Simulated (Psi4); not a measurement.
# TPSS/6-31G(d) (spherical functions) run of C2H5Br (bromoethane)

What is the vertical ionisation energy of C2H5Br (bromoethane) at TPSS/6-31G* (spherical functions)? 

The calculation is run with Psi4 1.11.

4 further runs of the same task are left out: 4 that didn't finish.

**Measured values to compare with.**

NIST CCCBDB quotes, for the gas: dipole moment 2.03 D.

The runs below are set against these values where they give the same quantity.

### Step 1. Starting point

The species is C2H5Br (8 atoms), meant as a singlet with charge 0. SMILES: `CCBr`. The shape is that of a PBE0-D4/def2-TZVP optimisation.

Bond lengths: C1–C2 1.506 Å, C2–Br3 1.950 Å, C1–H4 1.095 Å, C1–H5 1.091 Å, C1–H6 1.091 Å, C2–H7 1.088 Å, C2–H8 1.088 Å. Some angles: C1–C2–Br3 111.6°, C1–C2–H7 112.5°, C1–C2–H8 112.5°, Br3–C2–H7 105.3°, Br3–C2–H8 105.3°, C2–C1–H4 109.4°, C2–C1–H5 111.3°, C2–C1–H6 111.3°, H7–C2–H8 109.2°, H4–C1–H5 108.3°.

### Step 2. Energy and gradient at TPSS/6-31G(d) (spherical functions)

The input, input.inp:

```
memory 1.6 GB

molecule m {
  0 1
  C     -0.429100     0.590100    -0.328800
  C      0.243000    -0.639200     0.222500
  Br     1.994500    -0.223400     0.972400
  H     -1.406200     0.316400    -0.739300
  H      0.162900     1.040400    -1.126700
  H     -0.582800     1.339300     0.449000
  H      0.428800    -1.390300    -0.542500
  H     -0.318900    -1.090600     1.037600
  symmetry c1
  no_reorient
  no_com
}

set basis 6-31G*
set puream true
set e_convergence 1e-09
set d_convergence 1e-08
set scf_type pk
set dft_radial_points 99
set dft_spherical_points 590

e, wfn = gradient('tpss', return_wfn=True)
oeprop(wfn, 'MAYER_INDICES', 'QUADRUPOLE', 'DIPOLE', title='TPSS')
print_variables()
```

The run is started by

```console
psi4 input.inp input.out -n 1
```

input.out:

```text
[...]
  Running in c1 symmetry.
[...]
  Nuclear repulsion =  164.590838582925386
[...]
  Multiplicity = 1
[...]
  Nalpha       = 26
  Nbeta        = 26
[...]
    Number of basis functions: 70
[...]
   @RKS iter   1: -2652.49386713918784   -1.28682e+00   2.30929e-02 ADIIS/DIIS
[...]
   @RKS iter  11: -2652.99791125110278    2.27374e-12   7.70201e-09 DIIS
[...]
    Orbital Energies [Eh]
    ---------------------
    Doubly Occupied:
       1A   -481.668454     2A    -61.933410     3A    -55.771894
       4A    -55.767731     5A    -55.767710     6A    -10.051117
       7A    -10.002157     8A     -8.470977     9A     -6.316838
      10A     -6.303017    11A     -6.302913    12A     -2.463073
      13A     -2.459536    14A     -2.459452    15A     -2.449097
      16A     -2.449097    17A     -0.763198    18A     -0.676150
      19A     -0.572349    20A     -0.434647    21A     -0.406615
      22A     -0.366763    23A     -0.338976    24A     -0.321888
      25A     -0.241297    26A     -0.240344
[...]
  @RKS Final Energy: -2652.99791125110278
   => Energetics <=
    Nuclear Repulsion Energy =            164.5908385829253859
    One-Electron Energy =               -4014.6797638356074458
    Two-Electron Energy =                1301.0499539326010563
    DFT Exchange-Correlation Energy =    -103.9589399310217743
    Empirical Dispersion Energy =           0.0000000000000000
    VV10 Nonlocal Energy =                  0.0000000000000000
    Total Energy =                      -2652.9979112511027779
[...]
  -Total Gradient:
     Atom            X                  Y                   Z
    ------   -----------------  -----------------  -----------------
       1        0.002470424756    -0.005275920621     0.002155253988
       2        0.004463224805     0.006707003993     0.000858038635
       3       -0.011176498214    -0.002407281054    -0.004833947666
       4        0.003655171837     0.001159419331     0.001509068032
       5       -0.001931686195    -0.001674405499     0.002955026701
       6        0.000738082487    -0.002744062837    -0.002676057833
       7       -0.000342935000     0.002613858396     0.002621218579
       8        0.002125625407     0.001621184581    -0.002587894343
[...]
 Multipole Moments:
 ------------------------------------------------------------------------------------
     Multipole            Electronic (a.u.)      Nuclear  (a.u.)        Total (a.u.)
 ------------------------------------------------------------------------------------
 L = 1.  Multiply by 2.5417464519 to convert [e a0] to [Debye]
 Dipole X            :       -127.3719764          126.5638403           -0.8081361
 Dipole Y            :         14.8108372          -14.9258128           -0.1149756
 Dipole Z            :        -61.7281410           61.3675331           -0.3606079
 Magnitude           :                                                    0.8923796
 L = 2.  Multiply by 1.3450342976 to convert [e a0^2] to [Debye ang]
 Quadrupole XX       :       -537.9319347          511.8024078          -26.1295269
 Quadrupole XY       :         69.6014994          -69.1021522            0.4993472
[...]
```

It took 23 s on 1 thread of AMD EPYC 9R45 (Zen 5), shared host; peak memory 1.2 GiB.

### Step 3. The doublet cation at the same level

The input, job.inp:

```
memory 1.6 GB

molecule {
  1 2
  C     -0.429100     0.590100    -0.328800
  C      0.243000    -0.639200     0.222500
  Br     1.994500    -0.223400     0.972400
  H     -1.406200     0.316400    -0.739300
  H      0.162900     1.040400    -1.126700
  H     -0.582800     1.339300     0.449000
  H      0.428800    -1.390300    -0.542500
  H     -0.318900    -1.090600     1.037600
  symmetry c1
  no_reorient
  no_com
}

set basis 6-31G*
set reference uks
set puream true
set e_convergence 1e-09
set d_convergence 1e-08
set scf_type pk
set dft_radial_points 99
set dft_spherical_points 590
set maxiter 200

result, w = gradient('tpss', return_wfn=True)
oeprop(w, 'QUADRUPOLE', 'MULLIKEN_CHARGES', 'WIBERG_LOWDIN_INDICES', title='TPSS')
```

The run is started by

```console
psi4 -n 1 job.inp job.out
```

job.out, shortened:

```text
[...]
  Running in c1 symmetry.
[...]
  Nuclear repulsion =  164.590838582925386
[...]
  Multiplicity = 2
[...]
  Nalpha       = 26
  Nbeta        = 25
[...]
    Number of basis functions: 70
[...]
   @UKS iter   1: -2652.19170099061375   -9.84653e-01   2.19419e-02 ADIIS/DIIS
[...]
   @UKS iter  21: -2652.62247307297730    4.04725e-11   7.64717e-09 DIIS
[...]
   @S^2 Observed:                7.518329724E-01
[...]
  @UKS Final Energy: -2652.62247307297730
   => Energetics <=
    Nuclear Repulsion Energy =            164.5908385829253859
    One-Electron Energy =               -3999.6808258365540496
    Two-Electron Energy =                1286.1011268465467765
    DFT Exchange-Correlation Energy =    -103.6336126658950718
    Empirical Dispersion Energy =           0.0000000000000000
    VV10 Nonlocal Energy =                  0.0000000000000000
    Total Energy =                      -2652.6224730729773000
[...]
  -Total Gradient:
     Atom            X                  Y                   Z
    ------   -----------------  -----------------  -----------------
       1        0.000156362538    -0.000314967910    -0.000041465391
       2        0.008595894138    -0.025647716919     0.009561329218
       3       -0.006818155885     0.005527856096    -0.004352641550
       4        0.002063638675     0.003219390579     0.000297981439
       5       -0.001314906989    -0.003462045022     0.004394795566
       6        0.002082150896    -0.004878903154    -0.002461113855
       7       -0.005867654791     0.014194553041     0.003613265422
       8        0.001104491168     0.011361418301    -0.011011207676
[...]
 Multipole Moments:
 ------------------------------------------------------------------------------------
     Multipole            Electronic (a.u.)      Nuclear  (a.u.)        Total (a.u.)
[...]
  Mulliken Charges: (a.u.)
   Center  Symbol    Alpha    Beta     Spin     Total
       1     C     3.25744  3.24740  0.01004 -0.50484
       2     C     3.22901  3.21838  0.01063 -0.44739
       3    BR    17.63114 16.80209  0.82905  0.56677
       4     H     0.36965  0.37228 -0.00263  0.25807
       5     H     0.38758  0.36878  0.01880  0.24364
       6     H     0.38749  0.36875  0.01873  0.24376
       7     H     0.36863  0.31159  0.05704  0.31978
       8     H     0.36906  0.31073  0.05833  0.32021
   Total alpha = 26.00000, Total beta = 25.00000, Total charge =  1.00000
[...]
```

Run time: 61 s. Hardware: 1 thread of AMD EPYC 9R45 (Zen 5), shared host; peak memory 1.2 GiB.

### Step 4. What came out

Level: TPSS/6-31G* (spherical functions).

| quantity | value |
| --- | --- |
| singlet C2H5Br: total energy | -2652.99791 Eh |
| singlet C2H5Br: dipole moment | 2.27 D |
| singlet C2H5Br: HOMO energy | -6.54 eV |
| singlet C2H5Br: LUMO energy | -0.53 eV |
| singlet C2H5Br: HOMO–LUMO gap | 6.01 eV |
| singlet C2H5Br: largest force on an atom | 0.638 eV/Å |
| doublet cation: total energy | -2652.62247 Eh |
| doublet cation: HOMO energy (highest over α and β) | -13.91 eV |
| doublet cation: LUMO energy (lowest over α and β) | -13.74 eV |
| doublet cation: ⟨S²⟩ | 0.752 |
| doublet cation: largest force on an atom | 1.475 eV/Å |
| vertical ionisation energy (to the doublet cation) | 10.216 eV |

In words: Removing an electron at fixed nuclei costs 10.22 eV (986 kJ/mol). The largest force (singlet C2H5Br) is 0.64 eV/Å: the shape isn't a stationary point for this species at this level. −ε(HOMO) before ionisation, 6.54 eV, is 3.68 eV below this ionisation energy. At TPSS/6-31G*: The measured dipole moment is 2.03 D (NIST CCCBDB); the computed value is 0.24 D (12 %) too high.
